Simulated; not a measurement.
**C4H16N4Si: a spread of methods and bases**

Aim: run C4H16N4Si under a spread of inputs, and see what each costs and gives.

The runs use an electronic-structure code, Gaussian basis; the settings change from run to run.

### Step 1. The relaxed structure

The structure was relaxed beforehand with PBE0-D4 in a triple-zeta def2 set.

25 atoms, charge 0, spin multiplicity 1.

Atoms are counted from 1 here; the program's logs count them from 0.

Bond lengths: C1–N2 1.444 Å, C1–H10 1.092 Å, C1–H11 1.096 Å, C1–H12 1.099 Å, N2–Si3 1.713 Å, N2–H13 1.007 Å, Si3–N4 1.716 Å, Si3–N6 1.715 Å, Si3–N8 1.713 Å, N4–C5 1.445 Å, N4–H14 1.008 Å, C5–H15 1.092 Å, C5–H16 1.095 Å, C5–H17 1.100 Å, N6–C7 1.443 Å, N6–H18 1.007 Å, C7–H19 1.098 Å, C7–H20 1.097 Å and more. Angles: N2–C1–H10 109.1°, N2–C1–H11 111.8°, N2–C1–H12 113.4°, H10–C1–H11 107.3°, H10–C1–H12 107.4°, H11–C1–H12 107.6°, C1–N2–Si3 126.2°, C1–N2–H13 114.2°, Si3–N2–H13 117.6°, N2–Si3–N4 112.0°, N2–Si3–N6 105.2°, N2–Si3–N8 111.2°, N4–Si3–N6 111.4°, N4–Si3–N8 104.5°, N6–Si3–N8 112.8°, Si3–N4–C5 125.2°, Si3–N4–H14 116.6°, C5–N4–H14 113.5° and more.

### Step 2. SVWN5/6-31G

Options: atoms shaken by 0.15 Å, density fitting with def2-universal-jkfit, the search for lower states set to light.

in.yaml reads:

```yaml
crystal:
  periodic: [false, false, false]
  atoms:
    - {symbol: C, position_ang: [1.910446, -1.503301, -1.096377]}
    - {symbol: N, position_ang: [0.974157, -1.451107, -0.095946]}
    - {symbol: Si, position_ang: [-0.584536, -0.250434, -0.138383]}
    - {symbol: N, position_ang: [-1.910807, -0.659613, -1.058041]}
    - {symbol: C, position_ang: [-2.661802, -0.353385, -1.216910]}
    - {symbol: N, position_ang: [0.124904, 1.303602, -0.330537]}
    - {symbol: C, position_ang: [1.710168, 1.848996, -0.223207]}
    - {symbol: N, position_ang: [-1.185370, -0.119670, 1.777907]}
    - {symbol: C, position_ang: [-0.456264, 0.569429, 2.600945]}
    - {symbol: H, position_ang: [1.776779, -0.738563, -1.640802]}
    - {symbol: H, position_ang: [3.116311, -1.661285, -0.854852]}
    - {symbol: H, position_ang: [1.731085, -2.460562, -1.760476]}
    - {symbol: H, position_ang: [1.091505, -2.117620, 0.691539]}
    - {symbol: H, position_ang: [-1.230924, -1.467084, -1.826842]}
    - {symbol: H, position_ang: [-3.068452, 0.308649, -0.292279]}
    - {symbol: H, position_ang: [-3.982041, -1.183521, -1.441957]}
    - {symbol: H, position_ang: [-2.855241, 0.583963, -1.894363]}
    - {symbol: H, position_ang: [-0.283787, 1.683100, -1.194240]}
    - {symbol: H, position_ang: [1.443905, 2.534595, 0.660686]}
    - {symbol: H, position_ang: [2.141557, 2.111422, -1.208460]}
    - {symbol: H, position_ang: [2.351839, 1.088093, 0.212784]}
    - {symbol: H, position_ang: [-1.547235, -0.839375, 1.917101]}
    - {symbol: H, position_ang: [0.224728, 0.139536, 3.164568]}
    - {symbol: H, position_ang: [-1.359606, 0.781471, 3.457937]}
    - {symbol: H, position_ang: [0.473661, 1.192360, 2.258589]}
basis:
  gaussian: {orbitals: 6-31G, fitting: {mean_field: def2-universal-jkfit}}
hamiltonian: {xc: {name: SVWN5}}
scf: {lower_state_search: light}
output: {forces: true}
```

The run is started by

```console
$ dft run in.yaml --threads 4 --pin off --events-out ev --progress --plain --max-ram 46080MiB --backend cpu
```

Standard output:

```text
Functional definition: SVWN5
  name "SVWN5"
  cite "Dirac, Proc. Camb. Phil. Soc. 26, 376 (1930) doi:10.1017/S0305004100016108"
  cite "Slater, Phys. Rev. 81, 385 (1951) doi:10.1103/PhysRev.81.385"
  cite "Vosko, Wilk & Nusair, Can. J. Phys. 58, 1200 (1980) doi:10.1139/p80-159"
  exchange = slater_x
  correlation = vwn5_c
1024 factors; integrals over basis functions are off by at most 9.4e-2 eV
mean field evaluation 1: about -18042.5670 eV, gradient 1.4e2 eV
mean field evaluation 2: about -17905.7712 eV, gradient 2.5e2 eV
mean field evaluation 4: about -18082.3595 eV, gradient 4.7e1 eV
mean field evaluation 8: about -18087.7358 eV, gradient 3.8e-1 eV
mean field evaluation 16: about -18087.7382 eV, gradient 7.1e-4 eV
mean field -18087.73822449 eV, -664.7121194408 hartree, gradient 3.6e-5 eV, S^2 0.000000; 0 other end points of the search recorded, 0 dependent functions left out
the calculation of the forces begins
reference -18087.73826403 eV, -664.7121208939 hartree; 41, 41 occupied and 76, 76 virtual orbitals, 1024 factors
Total energy: -18087.73826403 eV, -664.7121208939 hartree
Atom 0 at     1.910446    -1.503301    -1.096377 Å, force     3.792320    -8.536842     1.616084 eV/Å
Atom 1 at     0.974157    -1.451107    -0.095946 Å, force    -3.481855     1.177261     2.924251 eV/Å
Atom 2 at    -0.584536    -0.250434    -0.138383 Å, force     6.212623    -2.167592     7.435646 eV/Å
Atom 3 at    -1.910807    -0.659613    -1.058041 Å, force   137.183904   -59.309686    26.150649 eV/Å
Atom 4 at    -2.661802    -0.353385    -1.216910 Å, force  -139.038020    57.836314   -27.944802 eV/Å
Atom 5 at     0.124904     1.303602    -0.330537 Å, force     2.772828     1.216201    -2.119643 eV/Å
Atom 6 at     1.710168     1.848996    -0.223207 Å, force    -3.881403    -0.869909     1.701603 eV/Å
Atom 7 at    -1.185370    -0.119670     1.777907 Å, force     6.327665    10.962413   -12.793858 eV/Å
Atom 8 at    -0.456264     0.569429     2.600945 Å, force    -1.364853     5.121619     3.708645 eV/Å
Atom 9 at     1.776779    -0.738563    -1.640802 Å, force    -0.454019     6.497639    -5.022201 eV/Å
Atom 10 at     3.116311    -1.661285    -0.854852 Å, force    -2.577659     0.801379     0.099112 eV/Å
Atom 11 at     1.731085    -2.460562    -1.760476 Å, force     0.459697     1.218044     0.350330 eV/Å
Atom 12 at     1.091505    -2.117620     0.691539 Å, force    -0.556565     0.454674    -0.469377 eV/Å
Atom 13 at    -1.230924    -1.467084    -1.826842 Å, force    -0.650089     0.842699     0.507660 eV/Å
Atom 14 at    -3.068452     0.308649    -0.292279 Å, force    -1.327712    -0.451662    -0.165764 eV/Å
Atom 15 at    -3.982041    -1.183521    -1.441957 Å, force     1.819208     1.160837     0.515092 eV/Å
Atom 16 at    -2.855241     0.583963    -1.894363 Å, force    -1.133321    -0.157422    -1.354274 eV/Å
Atom 17 at    -0.283787     1.683100    -1.194240 Å, force     0.044465     1.124159    -0.072267 eV/Å
Atom 18 at     1.443905     2.534595     0.660686 Å, force     1.106782     0.216692    -1.690208 eV/Å
Atom 19 at     2.141557     2.111422    -1.208460 Å, force    -0.499404     0.703828     0.344033 eV/Å
Atom 20 at     2.351839     1.088093     0.212784 Å, force    -0.001338    -0.962151     0.126963 eV/Å
Atom 21 at    -1.547235    -0.839375     1.917101 Å, force    -8.257563   -15.368305     4.069638 eV/Å
Atom 22 at     0.224728     0.139536     3.164568 Å, force     3.437816    -4.392190     3.878646 eV/Å
Atom 23 at    -1.359606     0.781471     3.457937 Å, force     2.713128     1.689310    -1.070834 eV/Å
Atom 24 at     0.473661     1.192360     2.258589 Å, force    -2.646635     1.192692    -0.725123 eV/Å
Dipole moment:     0.863027     0.037237    -0.039500 e Å
```

Run time: 1.1 s. Hardware: 4 threads of AMD EPYC 7R13, shared host.

Largest force 153.158 eV/Å, dipole 4.15 D.

### Step 3. wPBEh/x2c-TZVPPall

Set apart from the defaults: a point charge of -1.00 e beside it, relativity set to scalar.

in.yaml reads:

```yaml
crystal:
  periodic: [false, false, false]
  atoms:
    - {symbol: C, position_ang: [1.996006, -1.580397, -1.187634]}
    - {symbol: N, position_ang: [1.081842, -1.396085, -0.085471]}
    - {symbol: Si, position_ang: [-0.235679, -0.302848, -0.035243]}
    - {symbol: N, position_ang: [-1.529525, -0.810200, -1.042398]}
    - {symbol: C, position_ang: [-2.783117, -0.109629, -1.204912]}
    - {symbol: N, position_ang: [0.407486, 1.200303, -0.553528]}
    - {symbol: C, position_ang: [1.655493, 1.801373, -0.147991]}
    - {symbol: N, position_ang: [-0.919398, -0.226162, 1.534013]}
    - {symbol: C, position_ang: [-0.396034, 0.527422, 2.647528]}
    - {symbol: H, position_ang: [1.962549, -0.698298, -1.831039]}
    - {symbol: H, position_ang: [3.030658, -1.693537, -0.844191]}
    - {symbol: H, position_ang: [1.756753, -2.452179, -1.812040]}
    - {symbol: H, position_ang: [1.093457, -2.143625, 0.588750]}
    - {symbol: H, position_ang: [-1.287825, -1.389705, -1.830443]}
    - {symbol: H, position_ang: [-3.010569, 0.435190, -0.285828]}
    - {symbol: H, position_ang: [-3.611137, -0.804143, -1.383096]}
    - {symbol: H, position_ang: [-2.779854, 0.618229, -2.029007]}
    - {symbol: H, position_ang: [-0.205562, 1.827604, -1.048088]}
    - {symbol: H, position_ang: [1.529600, 2.633710, 0.557617]}
    - {symbol: H, position_ang: [2.224408, 2.179403, -1.005755]}
    - {symbol: H, position_ang: [2.273653, 1.047133, 0.343527]}
    - {symbol: H, position_ang: [-1.572998, -0.947416, 1.793260]}
    - {symbol: H, position_ang: [0.279052, -0.049575, 3.294453]}
    - {symbol: H, position_ang: [-1.200390, 0.925251, 3.275418]}
    - {symbol: H, position_ang: [0.167733, 1.384081, 2.272200]}
basis:
  gaussian: {orbitals: x2c-TZVPPall, point_charges: [{charge: -1.00, position_ang: [6.638, 0.537, 0.378]}]}
hamiltonian: {xc: {name: wPBEh}, pseudopotentials: {relativity: scalar}}
output: {forces: true}
```

The run is started by

```console
$ dft run in.yaml --threads 4 --pin off --events-out ev --progress --plain --max-ram 46080MiB --backend cuda --devices 0, --max-vram 37GiB
```

Standard output:

```text
Functional definition: wPBEh
  name "wPBEh"
  cite "Heyd, Scuseria & Ernzerhof, J. Chem. Phys. 118, 8207 (2003) doi:10.1063/1.1564060"
  cite "Krukau, Vydrov, Izmaylov & Scuseria, J. Chem. Phys. 125, 224106 (2006) doi:10.1063/1.2404663"
  cite "Heyd & Scuseria, J. Chem. Phys. 120, 7274 (2004) doi:10.1063/1.1668634"
  cite "Ernzerhof & Perdew, J. Chem. Phys. 109, 3313 (1998) doi:10.1063/1.476928"
  cite "Perdew, Burke & Ernzerhof, Phys. Rev. Lett. 77, 3865 (1996) doi:10.1103/PhysRevLett.77.3865"
  parent pbe
  parameter a = 0.25
  parameter omega = 0.11/bohr
  exchange = wpbe_x - a*pbe_x_sr(omega) + a*exact_x_sr(omega)
  correlation = pbe_c
2586 factors; their error is unknown
180 factors; integrals over basis functions are off by at most 2.7e-7 eV
mean field evaluation 1: about -18234.6442 eV, gradient 1.1e2 eV
mean field evaluation 2: about -18205.3788 eV, gradient 1.6e2 eV
mean field evaluation 4: about -18260.9612 eV, gradient 8.4e0 eV
mean field evaluation 8: about -18261.1190 eV, gradient 2.4e-1 eV
mean field evaluation 16: about -18261.1255 eV, gradient 6.0e-4 eV
mean field -18261.12552185 eV, -671.0839850925 hartree, gradient 3.7e-5 eV, S^2 0.000000; 0 other end points of the search recorded, 0 dependent functions left out
the calculation of the forces begins
reference -18261.12558605 eV, -671.0839874520 hartree; 41, 41 occupied and 473, 473 virtual orbitals, 2586 factors
Total energy: -18261.12558605 eV, -671.0839874520 hartree
Relativity: scalar
Atom 0 at     1.996006    -1.580397    -1.187634 Å, force     0.231765    -0.004049    -0.050945 eV/Å
Atom 1 at     1.081842    -1.396085    -0.085471 Å, force    -0.335888    -0.055215     0.047708 eV/Å
Atom 2 at    -0.235679    -0.302848    -0.035243 Å, force     0.598755     0.079052    -0.042943 eV/Å
Atom 3 at    -1.529525    -0.810200    -1.042398 Å, force    -0.274480    -0.043889    -0.095676 eV/Å
Atom 4 at    -2.783117    -0.109629    -1.204912 Å, force     0.068975    -0.041923    -0.006910 eV/Å
Atom 5 at     0.407486     1.200303    -0.553528 Å, force    -0.338660    -0.046315    -0.045339 eV/Å
Atom 6 at     1.655493     1.801373    -0.147991 Å, force     0.229743     0.021076     0.040168 eV/Å
Atom 7 at    -0.919398    -0.226162     1.534013 Å, force    -0.201343    -0.046067     0.096052 eV/Å
Atom 8 at    -0.396034     0.527422     2.647528 Å, force     0.040683     0.011891     0.023262 eV/Å
Atom 9 at     1.962549    -0.698298    -1.831039 Å, force     0.038899    -0.039299     0.040285 eV/Å
Atom 10 at     3.030658    -1.693537    -0.844191 Å, force    -0.089370     0.075804    -0.025279 eV/Å
Atom 11 at     1.756753    -2.452179    -1.812040 Å, force    -0.042846    -0.007268    -0.001868 eV/Å
Atom 12 at     1.093457    -2.143625     0.588750 Å, force     0.064804     0.064313    -0.001336 eV/Å
Atom 13 at    -1.287825    -1.389705    -1.830443 Å, force     0.010698     0.039890     0.044506 eV/Å
Atom 14 at    -3.010569     0.435190    -0.285828 Å, force     0.007340    -0.009530    -0.022747 eV/Å
Atom 15 at    -3.611137    -0.804143    -1.383096 Å, force    -0.024055     0.008513    -0.008701 eV/Å
Atom 16 at    -2.779854     0.618229    -2.029007 Å, force    -0.021560     0.007913     0.004966 eV/Å
Atom 17 at    -0.205562     1.827604    -1.048088 Å, force     0.023986    -0.027683     0.006655 eV/Å
Atom 18 at     1.529600     2.633710     0.557617 Å, force    -0.011139    -0.026809    -0.018512 eV/Å
Atom 19 at     2.224408     2.179403    -1.005755 Å, force    -0.010402    -0.058977     0.091586 eV/Å
Atom 20 at     2.273653     1.047133     0.343527 Å, force     0.046506     0.103936    -0.065543 eV/Å
Atom 21 at    -1.572998    -0.947416     1.793260 Å, force     0.051536     0.019378     0.007325 eV/Å
Atom 22 at     0.279052    -0.049575     3.294453 Å, force    -0.017486     0.036679    -0.033900 eV/Å
Atom 23 at    -1.200390     0.925251     3.275418 Å, force    -0.007475    -0.000055     0.004654 eV/Å
Atom 24 at     0.167733     1.384081     2.272200 Å, force    -0.002955    -0.050902     0.021041 eV/Å
Dipole moment:     0.331415    -0.023605    -0.015233 e Å
```

Wall time 6 s (1 × H100 (card shared with other runs) with 4 threads of AMD EPYC 7R13, shared host); peak host memory 1.4 GiB.

Largest force 0.605 eV/Å, dipole 1.60 D.

### Step 4. HF/def2-SVPD

This run has atoms shaken by 0.03 Å, relativity set to scalar.

in.yaml reads:

```yaml
crystal:
  periodic: [false, false, false]
  atoms:
    - {symbol: C, position_ang: [1.941652, -1.617219, -1.179071]}
    - {symbol: N, position_ang: [1.090647, -1.366683, -0.088501]}
    - {symbol: Si, position_ang: [-0.190855, -0.227445, -0.049130]}
    - {symbol: N, position_ang: [-1.481678, -0.823196, -1.033394]}
    - {symbol: C, position_ang: [-2.755802, -0.055172, -1.202626]}
    - {symbol: N, position_ang: [0.385294, 1.134666, -0.584246]}
    - {symbol: C, position_ang: [1.659627, 1.839223, -0.098675]}
    - {symbol: N, position_ang: [-0.929625, -0.220834, 1.540844]}
    - {symbol: C, position_ang: [-0.395592, 0.508914, 2.683442]}
    - {symbol: H, position_ang: [1.935101, -0.695358, -1.820385]}
    - {symbol: H, position_ang: [3.060767, -1.664073, -0.838599]}
    - {symbol: H, position_ang: [1.775834, -2.527761, -1.804572]}
    - {symbol: H, position_ang: [1.063525, -2.155449, 0.605467]}
    - {symbol: H, position_ang: [-1.248078, -1.385478, -1.802793]}
    - {symbol: H, position_ang: [-2.994400, 0.424821, -0.247507]}
    - {symbol: H, position_ang: [-3.667037, -0.831830, -1.345719]}
    - {symbol: H, position_ang: [-2.776261, 0.626416, -1.944786]}
    - {symbol: H, position_ang: [-0.210727, 1.830219, -1.047878]}
    - {symbol: H, position_ang: [1.528580, 2.596491, 0.536087]}
    - {symbol: H, position_ang: [2.283354, 2.158789, -1.014550]}
    - {symbol: H, position_ang: [2.313604, 1.028916, 0.407016]}
    - {symbol: H, position_ang: [-1.578828, -1.000336, 1.822313]}
    - {symbol: H, position_ang: [0.336226, -0.042193, 3.310169]}
    - {symbol: H, position_ang: [-1.194082, 0.960804, 3.339663]}
    - {symbol: H, position_ang: [0.197277, 1.396729, 2.248820]}
basis:
  gaussian: {orbitals: def2-SVPD}
hamiltonian: {xc: {name: HF}, pseudopotentials: {relativity: scalar}}
```

The command is unchanged.

Standard output:

```text
Functional definition: HF
  name "HF"
  cite "Fock, Z. Phys. 61, 126 (1930) doi:10.1007/BF01340294"
  parent pbe
  exchange = exact_x
  correlation = 0
3110 factors; their error is unknown
mean field evaluation 1: about -18168.0618 eV, gradient 5.0e1 eV
mean field evaluation 2: about -18173.0049 eV, gradient 2.3e1 eV
mean field evaluation 4: about -18174.2609 eV, gradient 8.4e-1 eV
mean field evaluation 8: about -18174.6893 eV, gradient 5.1e-1 eV
mean field -18174.68972071 eV, -667.9075279889 hartree, gradient 2.5e-5 eV, S^2 0.000000; 0 other end points of the search recorded, 0 dependent functions left out
reference -18174.68972071 eV, -667.9075279889 hartree; 41, 41 occupied and 271, 271 virtual orbitals, 3110 factors
Total energy: -18174.68972071 eV, -667.9075279889 hartree
Relativity: scalar
```

Run time: 2.5 s. Hardware: 1 × H100 (card shared with other runs) with 4 threads of AMD EPYC 7R13, shared host; peak host memory 0.93 GiB.

### Step 5. PBE/def2-mTZVPP

Options: charge +1, multiplicity 2, atoms shaken by 0.15 Å, D4 dispersion, relativity set to scalar, high accuracy.

in.yaml reads:

```yaml
crystal:
  periodic: [false, false, false]
  atoms:
    - {symbol: C, position_ang: [2.029595, -1.539405, -1.206113]}
    - {symbol: N, position_ang: [1.216268, -1.362985, -0.178189]}
    - {symbol: Si, position_ang: [-0.325164, -0.445338, -0.195764]}
    - {symbol: N, position_ang: [-1.460768, -0.774927, -0.967116]}
    - {symbol: C, position_ang: [-2.831828, -0.006422, -1.129998]}
    - {symbol: N, position_ang: [0.409804, 1.352575, -0.740786]}
    - {symbol: C, position_ang: [1.570771, 1.690422, -0.160757]}
    - {symbol: N, position_ang: [-0.892721, -0.101149, 1.517221]}
    - {symbol: C, position_ang: [-0.233348, 0.699438, 2.794496]}
    - {symbol: H, position_ang: [1.915450, -0.959686, -1.776296]}
    - {symbol: H, position_ang: [2.857655, -1.661322, -0.878245]}
    - {symbol: H, position_ang: [1.772801, -2.298761, -1.627027]}
    - {symbol: H, position_ang: [0.941818, -2.287655, 0.712711]}
    - {symbol: H, position_ang: [-1.258955, -1.573080, -1.801945]}
    - {symbol: H, position_ang: [-3.049704, 0.554398, -0.417001]}
    - {symbol: H, position_ang: [-3.593263, -0.826480, -1.132080]}
    - {symbol: H, position_ang: [-2.516081, 0.412411, -1.860389]}
    - {symbol: H, position_ang: [-0.207017, 1.683875, -1.367549]}
    - {symbol: H, position_ang: [1.673504, 2.631074, 0.402862]}
    - {symbol: H, position_ang: [2.253154, 2.296797, -1.208601]}
    - {symbol: H, position_ang: [2.123146, 0.860090, 0.449799]}
    - {symbol: H, position_ang: [-1.573844, -1.049766, 1.844636]}
    - {symbol: H, position_ang: [0.438884, -0.141939, 3.203274]}
    - {symbol: H, position_ang: [-1.036764, 1.042952, 3.334952]}
    - {symbol: H, position_ang: [0.054377, 1.280804, 2.302718]}
basis:
  gaussian: {orbitals: def2-mTZVPP}
total_charge: 1
magnetization: {spin_polarized: true, initial_magnetization: 1}
hamiltonian: {xc: {name: PBE}, dispersion: d4, pseudopotentials: {relativity: scalar}}
accuracy: high
output: {forces: true}
```

Launched as before.

Standard output:

```text
Functional definition: PBE
  name "PBE"
  cite "Perdew, Burke & Ernzerhof, Phys. Rev. Lett. 77, 3865 (1996) doi:10.1103/PhysRevLett.77.3865"
  parent pbe
  parameter kappa = 0.804
  parameter beta = 0.06672455060314922
  exchange = pbe_x(kappa = kappa, mu = beta*pi^2/3)
  correlation = pbe_c(beta = beta)
6155 factors; integrals over basis functions are off by at most 1.6e-7 eV
mean field evaluation 1: about -18177.8563 eV, gradient 1.1e2 eV
mean field evaluation 2: about -17990.7583 eV, gradient 2.0e2 eV
mean field evaluation 4: about -18220.6337 eV, gradient 4.4e1 eV
mean field evaluation 8: about -18229.6138 eV, gradient 1.6e1 eV
mean field evaluation 16: about -18231.3584 eV, gradient 3.0e-1 eV
mean field evaluation 32: about -18231.3592 eV, gradient 1.5e-6 eV
mean field -18231.35915298 eV, -669.9900912130 hartree, gradient 5.7e-8 eV, S^2 0.753900; 3 other end points of the search recorded, 0 dependent functions left out
the calculation of the forces begins
reference -18231.35915805 eV, -669.9900913991 hartree; 41, 40 occupied and 238, 239 virtual orbitals, 6155 factors
Total energy: -18231.99313203 eV, -670.0133895132 hartree
Relativity: scalar
Atom 0 at     2.029595    -1.539405    -1.206113 Å, force    -1.642594    -6.739943    11.241213 eV/Å
Atom 1 at     1.216268    -1.362985    -0.178189 Å, force    -7.710608    -0.484175     8.528007 eV/Å
Atom 2 at    -0.325164    -0.445338    -0.195764 Å, force    15.476117     5.767121    11.777951 eV/Å
Atom 3 at    -1.460768    -0.774927    -0.967116 Å, force   -13.548807    -6.721532   -11.545671 eV/Å
Atom 4 at    -2.831828    -0.006422    -1.129998 Å, force    -0.198207   -12.327448     2.695139 eV/Å
Atom 5 at     0.409804     1.352575    -0.740786 Å, force    -0.360910    -6.083172     3.894461 eV/Å
Atom 6 at     1.570771     1.690422    -0.160757 Å, force     3.866100     2.338457    -1.950319 eV/Å
Atom 7 at    -0.892721    -0.101149     1.517221 Å, force    -1.478306    -3.193322     1.125421 eV/Å
Atom 8 at    -0.233348     0.699438     2.794496 Å, force    -6.957752   -19.530999     8.348859 eV/Å
Atom 9 at     1.915450    -0.959686    -1.776296 Å, force    -2.168330    15.454179   -14.237916 eV/Å
Atom 10 at     2.857655    -1.661322    -0.878245 Å, force    11.208222    -1.156291     3.351115 eV/Å
Atom 11 at     1.772801    -2.298761    -1.627027 Å, force    -2.540813    -9.669026    -5.513854 eV/Å
Atom 12 at     0.941818    -2.287655     0.712711 Å, force     1.538825     3.008330    -3.595151 eV/Å
Atom 13 at    -1.258955    -1.573080    -1.801945 Å, force    -1.248742     2.705612     2.610939 eV/Å
Atom 14 at    -3.049704     0.554398    -0.417001 Å, force    -1.285613     5.140366     6.908380 eV/Å
Atom 15 at    -3.593263    -0.826480    -1.132080 Å, force     0.253755     0.858909    -0.876105 eV/Å
Atom 16 at    -2.516081     0.412411    -1.860389 Å, force     1.817187     5.758119   -10.089675 eV/Å
Atom 17 at    -0.207017     1.683875    -1.367549 Å, force    -1.878500     2.962713    -2.870023 eV/Å
Atom 18 at     1.673504     2.631074     0.402862 Å, force    -0.521921     0.266745     0.430042 eV/Å
Atom 19 at     2.253154     2.296797    -1.208601 Å, force    -0.741403    -1.755581     2.379527 eV/Å
Atom 20 at     2.123146     0.860090     0.449799 Å, force    -0.885962     1.078245    -1.410240 eV/Å
Atom 21 at    -1.573844    -1.049766     1.844636 Å, force     2.232967     3.577219    -0.956196 eV/Å
Atom 22 at     0.438884    -0.141939     3.203274 Å, force    -0.690560     1.951707     0.054824 eV/Å
Atom 23 at    -1.036764     1.042952     3.334952 Å, force    -1.826616     0.470516     1.928446 eV/Å
Atom 24 at     0.054377     1.280804     2.302718 Å, force     9.292472    16.323251   -12.229173 eV/Å
Dipole moment:    -0.129335     0.007553    -0.196994 e Å
```

Wall time 11 s (1 × H100 (card shared with other runs) with 4 threads of AMD EPYC 7R13, shared host); peak host memory 1.6 GiB.

Largest force 22.413 eV/Å, ⟨S²⟩ 0.754.

[end of part 1 of 2]
